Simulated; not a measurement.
# TiTeW3: one candidate of a structure search, part 2 of 3

The task: take a trial cell of TiTeW3 to zero force and stress.

DFT PBE, scalar-relativistic, plane waves, PAW. The steps go on from the part before.

## Step 3: A loose first relaxation

The input, input.yaml:

```yaml
crystal:
  lattice:
    - [5.06534519, 0.0, 0.0]
    - [0.0, 5.06534519, 0.0]
    - [0.0, 0.0, 5.06534519]
  atoms:
    - { symbol: Ti, position: [0.5, 0.5, 0.5] }
    - { symbol: Te, position: [0.0, 0.0, 0.0] }
    - { symbol: W, position: [0.0, 0.5, 0.5] }
    - { symbol: W, position: [0.5, 0.0, 0.5] }
    - { symbol: W, position: [0.5, 0.5, 0.0] }
basis:
  ecutwfc: 420
kpoints:
  mp_grid: { grid: [4, 4, 4] }
hamiltonian:
  xc: pbe
scf:
  occupations: { method: gaussian, width: 0.1 }
  lower_state_search: "off"
output:
  forces: true
  stress: true
  eigenvalues: true
relax:
  adjacent_minimum: "off"
  f_tol: 0.04
  max_steps: 70
  cell: { stress_tol: 0.4 }
```

Started as:

```console
dft run input.yaml --threads 1 --pin off --max-ram 2560MiB --backend cpu --events-out ev --progress --plain --runs-dir out
```

Standard output:

```text
Warning: RAYON_NUM_THREADS=1 ignored (pool sized by the plan → 1); use --threads N
Engine: dft, aarch64-unknown-linux-gnu
Pseudopotentials: kind: paw
Pseudopotential: Ti, paw, valence charge 12, recommended cutoff 420 eV (normal), Ti.paw
Pseudopotential: Te, paw, valence charge 16, recommended cutoff 420 eV (normal), Te.paw
Pseudopotential: W, paw, valence charge 14, recommended cutoff 420 eV (normal), W.paw
Functional definition: PBE
  parameter kappa = 0.804
  parameter beta = 0.06672455060314922
  exchange = pbe_x(kappa = kappa, mu = beta*pi^2/3)
  correlation = pbe_c(beta = beta)
Crystal: 5 atoms, lattice volume = 129.965 Å³
Basis set: ecut = 420 eV, 2517 PW (Γ), exchange–correlation on 72×72×72 points (8 copies of the dense FFT grid, shifted against one another)
Bands: 42, of which v1, the nominal top of the filled ones, is band 35 counted from 1 (34 counted from 0)
Symmetry: 48 space group operations
Space group: Pm-3m (ITA 221), of the structure as read, at distance tolerance 5.1e-5 Å
k-points: 10 of 64
Non-local potential: Ti, projectors of the file, l = 0: 3, l = 1: 2, l = 2: 3, l = 3: 1
Non-local potential: Te, projectors of the file, l = 0: 2, l = 1: 2, l = 2: 2, l = 3: 2
Non-local potential: W, projectors of the file, l = 0: 3, l = 1: 2, l = 2: 2, l = 3: 1
PAW form: soft (Blöchl's): semilocal exchange-correlation on the pseudo side does not see the compensation charge
PAW one-centre angular grid: Ti, 590 points (default); XC on 64 Gauss nodes
PAW one-centre angular grid: Te, 590 points (default); XC on 64 Gauss nodes
PAW one-centre angular grid: W, 590 points (default); XC on 64 Gauss nodes
Initial density: superposition of atomic densities (neutral atoms: chi_scale 0, normalization atom), corrected by the library's trained network
Initial wavefunctions: pseudopotential atomic-orbital guess
Functional: x = pbe(κ = 0.804, μ = 0.2195149727645171), c = pbe(β = 0.06672455060314922)
SCF iter   1: F=—  HF=-40622.502359 eV  |F-HF|=—  |Δ(HF+E_count)|=         —  Δρ=9.64e-3  dr2=9.33e-2  ethr=1.77e-3  ⟨swp⟩=5.1  Hψ=1639  notcnv=0
preconditioner: auto → Kerker (q_TF=auto, 2.461 Å⁻¹)  [metal: Δε(μ)=0.007 eV  Ē_g=3.564 eV  σ=0.100 eV  W_gap=0.04  n_scr=26 (ndim 8)  ℏωp=17.2 eV  f_vac=0.000  D(μ)=12.77/eV (n_scr^D=170)]
SCF iter   2: F=—  HF=-40622.491978 eV  |F-HF|=—  |Δ(HF+E_count)|=   1.04e-2  Δρ=5.11e-3  dr2=2.58e-2  ethr=1.33e-4  ⟨swp⟩=1.2  Hψ=504  notcnv=0
SCF iter   3: F=—  HF=-40622.490646 eV  |F-HF|=—  |Δ(HF+E_count)|=   1.33e-3  Δρ=9.94e-4  dr2=1.26e-3  ethr=3.69e-5  ⟨swp⟩=1.6  Hψ=450  notcnv=0
SCF iter   4: F=—  HF=-40622.490809 eV  |F-HF|=—  |Δ(HF+E_count)|=   1.63e-4  Δρ=2.60e-4  dr2=9.66e-5  ethr=1.80e-6  ⟨swp⟩=1.9  Hψ=484  notcnv=0
SCF iter   5: F=—  HF=-40622.490768 eV  |F-HF|=—  |Δ(HF+E_count)|=   4.15e-5  Δρ=1.69e-4  dr2=6.26e-5  ethr=1.38e-7  ⟨swp⟩=2.0  Hψ=587  notcnv=0
SCF iter   6: F=—  HF=-40622.490762 eV  |F-HF|=—  |Δ(HF+E_count)|=   5.39e-6  Δρ=3.71e-5  dr2=1.84e-6  ethr=8.94e-8  ⟨swp⟩=1.9  Hψ=506  notcnv=0
SCF iter   7: F=—  HF=-40622.490763 eV  |F-HF|=—  |Δ(HF+E_count)|=   5.19e-7  Δρ=8.72e-6  dr2=1.38e-7  ethr=2.63e-9  ⟨swp⟩=2.0  Hψ=538  notcnv=0
SCF iter   8: F=-40622.490763 eV  HF=-40622.490763 eV  |F-HF|=3.06e-10  |Δ(HF+E_count)|=   1.53e-8  Δρ=2.79e-6  dr2=1.10e-8  ethr=1.43e-10  ⟨swp⟩=7.6  Hψ=1553  notcnv=0
SCF 1 converged in 8 iterations: F = -40622.490763 eV  dr2 = 1.10e-8
relax step   1: F+E_penalty+E_count = -40622.49076270 eV  Δ(F+E_penalty+E_count) = +0.000e0 eV  max|allowed force component| = 4.102e-29 eV/Å  Δτ_max = 0.0000 Å  P = -17.610 GPa  Ω = 129.965 Å³  (8 SCF iters, dr2 threshold 1.00e-7 eV, accepted)
Crystal: 5 atoms, lattice volume = 111.869 Å³
Basis set: ecut = 420 eV, 2109 PW (Γ), exchange–correlation on 72×72×72 points (8 copies of the dense FFT grid, shifted against one another)
Initial density: handed on by an earlier stage of this run
Initial wavefunctions: those handed on with the density
SCF iter   1: F=—  HF=-40624.546190 eV  |F-HF|=—  |Δ(HF+E_count)|=         —  Δρ=3.63e-2  dr2=3.95e0  ethr=3.10e-3  ⟨swp⟩=9.8  Hψ=1797  notcnv=0
preconditioner: auto → Kerker (q_TF=auto, 2.523 Å⁻¹)  [metal: Δε(μ)=0.002 eV  Ē_g=4.111 eV  σ=0.100 eV  W_gap=0.01  n_scr=26 (ndim 8)  ℏωp=18.6 eV  f_vac=0.000  D(μ)=15.29/eV (n_scr^D=250)]
SCF iter   2: F=—  HF=-40624.170874 eV  |F-HF|=—  |Δ(HF+E_count)|=   3.75e-1  Δρ=1.16e-2  dr2=5.98e-1  ethr=3.10e-3  ⟨swp⟩=2.1  Hψ=562  notcnv=0  defer=6
SCF iter   3: F=—  HF=-40624.087441 eV  |F-HF|=—  |Δ(HF+E_count)|=   8.34e-2  Δρ=3.60e-3  dr2=5.77e-2  ethr=8.54e-4  ⟨swp⟩=2.2  Hψ=541  notcnv=0  defer=10
SCF iter   4: F=—  HF=-40624.077180 eV  |F-HF|=—  |Δ(HF+E_count)|=   1.03e-2  Δρ=1.02e-3  dr2=1.62e-3  ethr=8.25e-5  ⟨swp⟩=2.0  Hψ=564  notcnv=0  defer=10
SCF iter   5: F=—  HF=-40624.076983 eV  |F-HF|=—  |Δ(HF+E_count)|=   1.97e-4  Δρ=2.21e-4  dr2=5.59e-5  ethr=2.31e-6  ⟨swp⟩=1.9  Hψ=543  notcnv=0  defer=9
SCF iter   6: F=—  HF=-40624.076948 eV  |F-HF|=—  |Δ(HF+E_count)|=   3.53e-5  Δρ=7.52e-5  dr2=8.11e-6  ethr=7.99e-8  ⟨swp⟩=2.1  Hψ=578  notcnv=0  defer=9
SCF iter   7: F=-40624.076948 eV  HF=-40624.076948 eV  |F-HF|=4.10e-8  |Δ(HF+E_count)|=   9.17e-8  Δρ=1.79e-5  dr2=4.53e-7  ethr=7.14e-10  ⟨swp⟩=9.3  Hψ=1915  notcnv=0
SCF 2 converged in 7 iterations: F = -40624.076948 eV  dr2 = 4.53e-7
relax step   2: F+E_penalty+E_count = -40624.07694790 eV  Δ(F+E_penalty+E_count) = -1.586e0 eV  max|allowed force component| = 3.865e-29 eV/Å  Δτ_max = 0.0000 Å  P = -9.164 GPa  Ω = 111.869 Å³  energy of the carried Pulay correction = +3.319e-3 eV  (7 SCF iters, dr2 threshold 5.00e-7 eV, accepted)
Crystal: 5 atoms, lattice volume = 97.251 Å³
Basis set: ecut = 420 eV, 1935 PW (Γ), exchange–correlation on 72×72×72 points (8 copies of the dense FFT grid, shifted against one another)
SCF iter   1: F=—  HF=-40624.753532 eV  |F-HF|=—  |Δ(HF+E_count)|=         —  Δρ=3.77e-2  dr2=3.44e0  ethr=3.10e-3  ⟨swp⟩=8.5  Hψ=1636  notcnv=0
preconditioner: auto → Resta (q_TF=auto, 2.583 Å⁻¹)  ε∞=19.0  [insulator: Δε(μ)=0.116 eV  Ē_g=4.703 eV  σ=0.100 eV  W_gap=0.59  n_scr=26 (ndim 8)  ℏωp=19.9 eV  f_vac=0.000  D(μ)=7.53/eV (n_scr^D=80)  ε∞_Penn≈19.0]
SCF iter   2: F=—  HF=-40624.375317 eV  |F-HF|=—  |Δ(HF+E_count)|=   3.78e-1  Δρ=1.06e-2  dr2=4.16e-1  ethr=3.10e-3  ⟨swp⟩=2.1  Hψ=574  notcnv=0  defer=7
preconditioner: auto → Kerker (q_TF=auto, 2.583 Å⁻¹)  [metal: Δε(μ)=0.045 eV  Ē_g=4.695 eV  σ=0.100 eV  W_gap=0.24  n_scr=26 (ndim 8)  ℏωp=19.9 eV  f_vac=0.000  D(μ)=5.90/eV (n_scr^D=56)]
SCF iter   3: F=—  HF=-40624.309281 eV  |F-HF|=—  |Δ(HF+E_count)|=   6.60e-2  Δρ=3.46e-3  dr2=4.97e-2  ethr=5.95e-4  ⟨swp⟩=2.0  Hψ=524  notcnv=0  defer=9
SCF iter   4: F=—  HF=-40624.298865 eV  |F-HF|=—  |Δ(HF+E_count)|=   1.04e-2  Δρ=9.35e-4  dr2=1.16e-3  ethr=7.10e-5  ⟨swp⟩=2.0  Hψ=574  notcnv=0  defer=9
SCF iter   5: F=—  HF=-40624.298701 eV  |F-HF|=—  |Δ(HF+E_count)|=   1.64e-4  Δρ=1.74e-4  dr2=3.01e-5  ethr=1.66e-6  ⟨swp⟩=2.0  Hψ=577  notcnv=0  defer=8
SCF iter   6: F=—  HF=-40624.298701 eV  |F-HF|=—  |Δ(HF+E_count)|=   3.69e-7  Δρ=4.07e-5  dr2=1.74e-6  ethr=4.30e-8  ⟨swp⟩=2.0  Hψ=520  notcnv=0  defer=8
SCF iter   7: F=-40624.298700 eV  HF=-40624.298701 eV  |F-HF|=1.01e-7  |Δ(HF+E_count)|=   6.36e-8  Δρ=1.24e-5  dr2=2.12e-7  ethr=7.14e-10  ⟨swp⟩=9.8  Hψ=1808  notcnv=0
SCF 3 converged in 7 iterations: F = -40624.298700 eV  dr2 = 2.12e-7
relax step   3: F+E_penalty+E_count = -40624.29870047 eV  Δ(F+E_penalty+E_count) = -2.218e-1 eV  max|allowed force component| = 1.909e-29 eV/Å  Δτ_max = 0.0000 Å  P = +6.286 GPa  Ω = 97.251 Å³  energy of the carried Pulay correction = +6.389e-3 eV  (7 SCF iters, dr2 threshold 5.00e-7 eV, accepted)
Crystal: 5 atoms, lattice volume = 102.711 Å³
Basis set: ecut = 420 eV, 2007 PW (Γ), exchange–correlation on 72×72×72 points (8 copies of the dense FFT grid, shifted against one another)
iter 1 solved again at ethr=8.03e-4 eV; its pass at ethr=3.10e-3 eV (dr2=5.62e-1 eV) is discarded
SCF iter   1: F=—  HF=-40624.471261 eV  |F-HF|=—  |Δ(HF+E_count)|=         —  Δρ=1.44e-2  dr2=5.65e-1  ethr=8.03e-4  ⟨swp⟩=1.0  Hψ=2185  notcnv=0
preconditioner: auto → Kerker (q_TF=auto, 2.559 Å⁻¹)  [metal: Δε(μ)=0.054 eV  Ē_g=4.462 eV  σ=0.100 eV  W_gap=0.29  n_scr=26 (ndim 8)  ℏωp=19.4 eV  f_vac=0.000  D(μ)=5.32/eV (n_scr^D=56)]
SCF iter   2: F=—  HF=-40624.401518 eV  |F-HF|=—  |Δ(HF+E_count)|=   6.97e-2  Δρ=4.10e-3  dr2=7.82e-2  ethr=8.03e-4  ⟨swp⟩=2.1  Hψ=581  notcnv=0
SCF iter   3: F=—  HF=-40624.388246 eV  |F-HF|=—  |Δ(HF+E_count)|=   1.33e-2  Δρ=1.99e-3  dr2=1.66e-2  ethr=1.12e-4  ⟨swp⟩=1.8  Hψ=479  notcnv=0
SCF iter   4: F=—  HF=-40624.384476 eV  |F-HF|=—  |Δ(HF+E_count)|=   3.77e-3  Δρ=4.14e-4  dr2=2.76e-4  ethr=2.37e-5  ⟨swp⟩=2.0  Hψ=557  notcnv=0
SCF iter   5: F=—  HF=-40624.384420 eV  |F-HF|=—  |Δ(HF+E_count)|=   5.60e-5  Δρ=1.07e-4  dr2=1.54e-5  ethr=3.94e-7  ⟨swp⟩=2.0  Hψ=576  notcnv=0  defer=1
SCF iter   6: F=—  HF=-40624.384420 eV  |F-HF|=—  |Δ(HF+E_count)|=   2.90e-7  Δρ=2.57e-5  dr2=8.56e-7  ethr=2.20e-8  ⟨swp⟩=2.1  Hψ=538  notcnv=0  defer=1
SCF iter   7: F=-40624.384420 eV  HF=-40624.384420 eV  |F-HF|=8.16e-8  |Δ(HF+E_count)|=   4.36e-8  Δρ=9.09e-6  dr2=1.30e-7  ethr=7.14e-10  ⟨swp⟩=8.7  Hψ=1740  notcnv=0
SCF 4 converged in 7 iterations: F = -40624.384420 eV  dr2 = 1.30e-7
relax step   4: F+E_penalty+E_count = -40624.38441952 eV  Δ(F+E_penalty+E_count) = -8.572e-2 eV  max|allowed force component| = 9.966e-30 eV/Å  Δτ_max = 0.0000 Å  P = -0.859 GPa  Ω = 102.711 Å³  energy of the carried Pulay correction = +5.197e-3 eV  (7 SCF iters, dr2 threshold 5.00e-7 eV, accepted)
Crystal: 5 atoms, lattice volume = 101.977 Å³
iter 1 solved again at ethr=1.39e-5 eV; its pass at ethr=3.10e-3 eV (dr2=9.75e-3 eV) is discarded
SCF iter   1: F=—  HF=-40624.387940 eV  |F-HF|=—  |Δ(HF+E_count)|=         —  Δρ=1.90e-3  dr2=9.56e-3  ethr=1.39e-5  ⟨swp⟩=1.2  Hψ=1520  notcnv=0
preconditioner: auto → Kerker (q_TF=auto, 2.562 Å⁻¹)  [metal: Δε(μ)=0.055 eV  Ē_g=4.495 eV  σ=0.100 eV  W_gap=0.29  n_scr=26 (ndim 8)  ℏωp=19.5 eV  f_vac=0.000  D(μ)=6.61/eV (n_scr^D=80)]
SCF iter   2: F=—  HF=-40624.386865 eV  |F-HF|=—  |Δ(HF+E_count)|=   1.07e-3  Δρ=5.56e-4  dr2=1.40e-3  ethr=1.37e-5  ⟨swp⟩=1.9  Hψ=492  notcnv=0
SCF iter   3: F=—  HF=-40624.386635 eV  |F-HF|=—  |Δ(HF+E_count)|=   2.30e-4  Δρ=2.28e-4  dr2=2.23e-4  ethr=2.00e-6  ⟨swp⟩=1.9  Hψ=485  notcnv=0
SCF iter   4: F=—  HF=-40624.386576 eV  |F-HF|=—  |Δ(HF+E_count)|=   5.98e-5  Δρ=5.37e-5  dr2=4.25e-6  ethr=3.18e-7  ⟨swp⟩=2.0  Hψ=543  notcnv=0
iter 5 did not close the SCF: its close was put off for the readings that it lacked (scf_convergence_deferred on its scf_iter line)
SCF iter   5: F=-40624.386575 eV  HF=-40624.386575 eV  |F-HF|=9.83e-8  |Δ(HF+E_count)|=   6.32e-7  Δρ=1.26e-5  dr2=2.21e-7  ethr=6.08e-9  ⟨swp⟩=2.0  Hψ=540  notcnv=0
SCF iter   6: F=-40624.386575 eV  HF=-40624.386575 eV  |F-HF|=1.80e-9  |Δ(HF+E_count)|=   4.65e-9  Δρ=3.14e-6  dr2=1.04e-8  ethr=3.16e-10  ⟨swp⟩=3.8  Hψ=1576  notcnv=0
SCF 5 converged in 6 iterations: F = -40624.386575 eV  dr2 = 1.04e-8
relax step   5: F+E_penalty+E_count = -40624.38657510 eV  Δ(F+E_penalty+E_count) = -2.156e-3 eV  max|allowed force component| = 1.615e-29 eV/Å  Δτ_max = 0.0000 Å  P = -0.008 GPa  Ω = 101.977 Å³  energy of the carried Pulay correction = +5.354e-3 eV  (6 SCF iters, dr2 threshold 5.00e-7 eV, accepted)
Basis set: ecut = 420 eV, 1935 PW (Γ), exchange–correlation on 64×64×64 points (8 copies of the dense FFT grid, shifted against one another)
Initial wavefunctions: pseudopotential atomic-orbital guess (no wavefunctions were taken with the density)
iter 1 solved again at ethr=3.78e-8 eV; its pass at ethr=3.10e-3 eV (dr2=2.64e-5 eV) is discarded
SCF iter   1: F=—  HF=-40624.381480 eV  |F-HF|=—  |Δ(HF+E_count)|=         —  Δρ=3.52e-4  dr2=1.64e-5  ethr=3.78e-8  ⟨swp⟩=3.7  Hψ=2778  notcnv=0
preconditioner: auto → Kerker (q_TF=auto, 2.562 Å⁻¹)  [metal: Δε(μ)=0.061 eV  Ē_g=4.495 eV  σ=0.100 eV  W_gap=0.32  n_scr=26 (ndim 8)  ℏωp=19.5 eV  f_vac=0.000  D(μ)=6.42/eV (n_scr^D=80)]
SCF iter   2: F=—  HF=-40624.381412 eV  |F-HF|=—  |Δ(HF+E_count)|=   6.78e-5  Δρ=1.89e-4  dr2=5.83e-6  ethr=2.34e-8  ⟨swp⟩=2.8  Hψ=725  notcnv=0
SCF iter   3: F=—  HF=-40624.381411 eV  |F-HF|=—  |Δ(HF+E_count)|=   1.01e-6  Δρ=2.17e-5  dr2=2.23e-7  ethr=8.33e-9  ⟨swp⟩=2.9  Hψ=826  notcnv=0
SCF iter   4: F=—  HF=-40624.381411 eV  |F-HF|=—  |Δ(HF+E_count)|=   2.78e-8  Δρ=5.48e-6  dr2=1.00e-8  ethr=3.19e-10  ⟨swp⟩=2.0  Hψ=566  notcnv=0
iter 5 did not close the SCF: its close was put off for the readings that it lacked (scf_convergence_deferred on its scf_iter line)
SCF iter   5: F=-40624.381411 eV  HF=-40624.381411 eV  |F-HF|=1.37e-9  |Δ(HF+E_count)|=   6.48e-9  Δρ=1.16e-6  dr2=1.91e-9  ethr=1.43e-11  ⟨swp⟩=2.0  Hψ=740  notcnv=0
SCF iter   6: F=-40624.381411 eV  HF=-40624.381411 eV  |F-HF|=2.18e-11  |Δ(HF+E_count)|=  2.47e-10  Δρ=2.61e-7  dr2=7.94e-11  ethr=2.73e-12  ⟨swp⟩=3.7  Hψ=1448  notcnv=0
SCF 6 converged in 6 iterations: F = -40624.381411 eV  dr2 = 7.94e-11
relax step   6: F+E_penalty+E_count = -40624.38141077 eV  Δ(F+E_penalty+E_count) = +5.164e-3 eV  max|allowed force component| = 1.215e-29 eV/Å  Δτ_max = 0.0000 Å  P = -0.016 GPa  Ω = 101.977 Å³  stress off target by 1.62e-2 GPa  SCF on the basis re-selected at this cell (its energy is not comparable with the rows above)  (6 SCF iters)
basis re-selected at this cell: Δ(F+E_penalty+E_count) = +5.164e-3 eV, ΔP = -0.008 GPa vs the last step (what re-selecting the basis moved, of the pressure what is left beyond the Pulay correction that the steps carried, after the strain that the cell walked since its last selection, with what the two solves' SCF thresholds leave and, on support functions, any second-order correction that the steps lacked; it is no measure of the basis error at this ecutwfc). The dense FFT grid was sized anew with the basis: this SCF ran on 32×32×32 points, the steps before it on 36×36×36, so part of this shift can come from that change (see relax.cell in the input reference). This SCF's stress stands 1.62e-2 GPa from its target on what of the cell is left free (relax.cell.stress_tol is 4.00e-1 GPa) and its largest allowed force component is 1.21e-29 eV/Å (relax.f_tol is 4.00e-2 eV/Å): within both
SCF converged after 6 iterations
Free energy (F): -40624.381411 eV
Harris-Foulkes:  -40624.381411 eV  (|F-HF|=2.18e-11)
Internal energy: -40624.349323 eV  (E = F + TS)
E sigma→0 (E₀):  -40624.365367 eV
Entropy (-TS):   -0.032087 eV (-6.417 meV/atom)
Fermi energy:    15.664462 eV
--- Per-component energies (eV) ---
  E_band       = -809.723933
  E_kinetic    = 1804.244904
  E_local      = -4572.336404  (includes V_loc(G=0)·N_el)
  E_nonlocal   = -289.204881
  E_hartree    = 2057.682304
  E_xc         = -1016.899671
  E_vxc        = -935.249136  (∫ρ·V_xc dr)
  E_paw        = -31402.043575  (= ΣΔE_a)
  E_vpaw       = -932.542678  (= ΣTr[D̂ρ^β])
  E_aug_tail   = -0.000233  (compensation charges beyond the density's cutoff)
  E_ewald      = -7205.791768
  E_smearing   = -0.032087  (= −TS)
  E_closure    = 0.000000  (closes the sum)
  Σ components = -40624.381411   (vs F -40624.381411, Δ=0.00e0)
--- Forces (eV/Å), atoms counted from 1 ---
  atom   1  Ti    -0.00000000    -0.00000000    -0.00000000
  atom   2  Te     0.00000000    -0.00000000     0.00000000
  atom   3  W     -0.00000000    -0.00000000     0.00000000
  atom   4  W     -0.00000000     0.00000000     0.00000000
  atom   5  W      0.00000000    -0.00000000     0.00000000
  max |Σ_I F_I| component: 1.62e-29 eV/Å
--- Stress (GPa, compression-positive) ---
       -0.016250      -0.000000       0.000000
       -0.000000      -0.016250      -0.000000
        0.000000      -0.000000      -0.016250
  P = ⅓ Tr σ = -0.0162 GPa (-0.162 kbar)
--- Band table (eV; the first three rows and the last of 10) ---
  k-point 0: bands = ["-58.4702", "-58.4531", "-58.4531", "-39.7218", "-23.0060", "-23.0060", "-23.0060", "-22.6854", "-22.6854", "-22.6854", "-22.6637", "-22.6637", "-22.6637", "-22.1019", "-22.1019", "-22.1018", "-22.1018", "-22.1018", "-15.9243", "-15.9243", "-15.9243", "3.3634", "10.7043", "11.4685", "11.4685", "11.4685", "12.3482", "12.3482", "12.6489", "12.6489", "12.6489", "13.2465", "13.2465", "14.6733", "15.6945", "15.6945", "15.6945", "18.0129", "18.1703", "18.1703", "18.1703", "19.2519"]
  k-point 1: bands = ["-58.4680", "-58.4551", "-58.4531", "-39.7277", "-22.9944", "-22.9944", "-22.8924", "-22.6908", "-22.6908", "-22.6872", "-22.6730", "-22.6709", "-22.6709", "-22.1018", "-22.1016", "-22.1007", "-22.1002", "-22.1002", "-16.1085", "-15.9282", "-15.9282", "3.5620", "9.8964", "11.4675", "11.4675", "11.5647", "12.0375", "12.6292", "12.9531", "12.9531", "13.1534", "13.4819", "14.3623", "15.3958", "15.4256", "15.9998", "15.9998", "17.0517", "17.0517", "17.2043", "18.1720", "18.4390"]
  k-point 2: bands = ["-58.4645", "-58.4584", "-58.4531", "-39.7336", "-22.9818", "-22.9818", "-22.7353", "-22.7210", "-22.6993", "-22.6993", "-22.6891", "-22.6760", "-22.6760", "-22.1018", "-22.1013", "-22.0995", "-22.0985", "-22.0985", "-16.2961", "-15.9321", "-15.9321", "3.7914", "9.0486", "11.3874", "11.3874", "11.6710", "12.4441", "12.8231", "14.0898", "14.1721", "14.1740", "14.1740", "14.4494", "14.4494", "14.5738", "15.1583", "15.8861", "15.9240", "17.6449", "17.6449", "17.8981", "18.1737"]
  k-point 9: bands = ["-58.4584", "-58.4584", "-58.4584", "-39.7574", "-22.7969", "-22.7746", "-22.7746", "-22.7746", "-22.7037", "-22.7037", "-22.6260", "-22.6260", "-22.6260", "-22.1019", "-22.1019", "-22.1019", "-22.1012", "-22.1012", "-16.3157", "-16.3157", "-16.3157", "3.9761", "11.4371", "11.4371", "11.4371", "11.8711", "11.8711", "11.8711", "14.6616", "14.6616", "14.6616", "15.2832", "15.8190", "15.8190", "15.8190", "16.0485", "16.4315", "16.4315", "16.8418", "16.8418", "16.8418", "17.5211"]
--- Relaxed structure (5 steps of the walk, 5 accepted, 1 SCFs on fresh bases) ---
  F+E_penalty+E_count = -40624.38141077 eV   max|allowed force component| = 1.215e-29 eV/Å   (the final SCF, on the basis selected at the relaxed cell)
  cell:  # Å, volume = 101.9768 Å³
    - [4.6719740351320755, 1.482564821773091e-33, 1.6370404527291505e-33]
    - [4.554021847665652e-34, 4.6719740351320755, -5.135813185032629e-34]
    - [1.6370404527291505e-33, -5.135813185032629e-34, 4.6719740351320755]
  atoms:
    - { symbol: Ti, position: [0.5, 0.5, 0.5] }
    - { symbol: Te, position: [1.8693998543598647e-35, 7.030052418013226e-37, -1.861478668422735e-36] }
    - { symbol: W, position: [-1.4971041205582337e-35, 0.5, 0.5] }
    - { symbol: W, position: [0.5, 3.326898045717448e-36, 0.5] }
    - { symbol: W, position: [0.5, 0.5, 9.109363696589635e-37] }
```

It took 22 s on 1 thread of Arm Neoverse V2, shared host; peak memory 0.42 GiB.

Step by step:

| step | E - E(step 1) (eV/cell) | largest force component (eV/Å) | pressure (GPa) | volume (Å³) |
| --- | --- | --- | --- | --- |
| 1 | 0.0000 | 0.0000 | -17.61 | 129.97 |
| 2 | -1.5862 | 0.0000 | -9.16 | 111.87 |
| 3 | -1.8079 | 0.0000 | 6.29 | 97.25 |
| 4 | -1.8937 | 0.0000 | -0.86 | 102.71 |
| 5 | -1.8958 | 0.0000 | -0.01 | 101.98 |
| 6 | -1.8906 | 0.0000 | -0.02 | 101.98 |

Step 1 is the start. Step 6 repeats the geometry before it on a plane-wave basis chosen anew for that cell, so its energy need not be comparable with the rows above.

|  | before | after | change |
| --- | --- | --- | --- |
| a (Å) | 5.065 | 4.672 | -7.8 % |
| b (Å) | 5.065 | 4.672 | -7.8 % |
| c (Å) | 5.065 | 4.672 | -7.8 % |
| volume (Å³/atom) | 25.99 | 20.40 | -21.5 % |
| shortest distance (Å) | 2.533 | 2.336 | -7.8 % |
| space group (0.01 Å) | Pm-3m | Pm-3m | same |

Forces and stress were held to the start's 48 operations: a distortion of lower symmetry was not tested.

(Continued in part 3 of 3.)
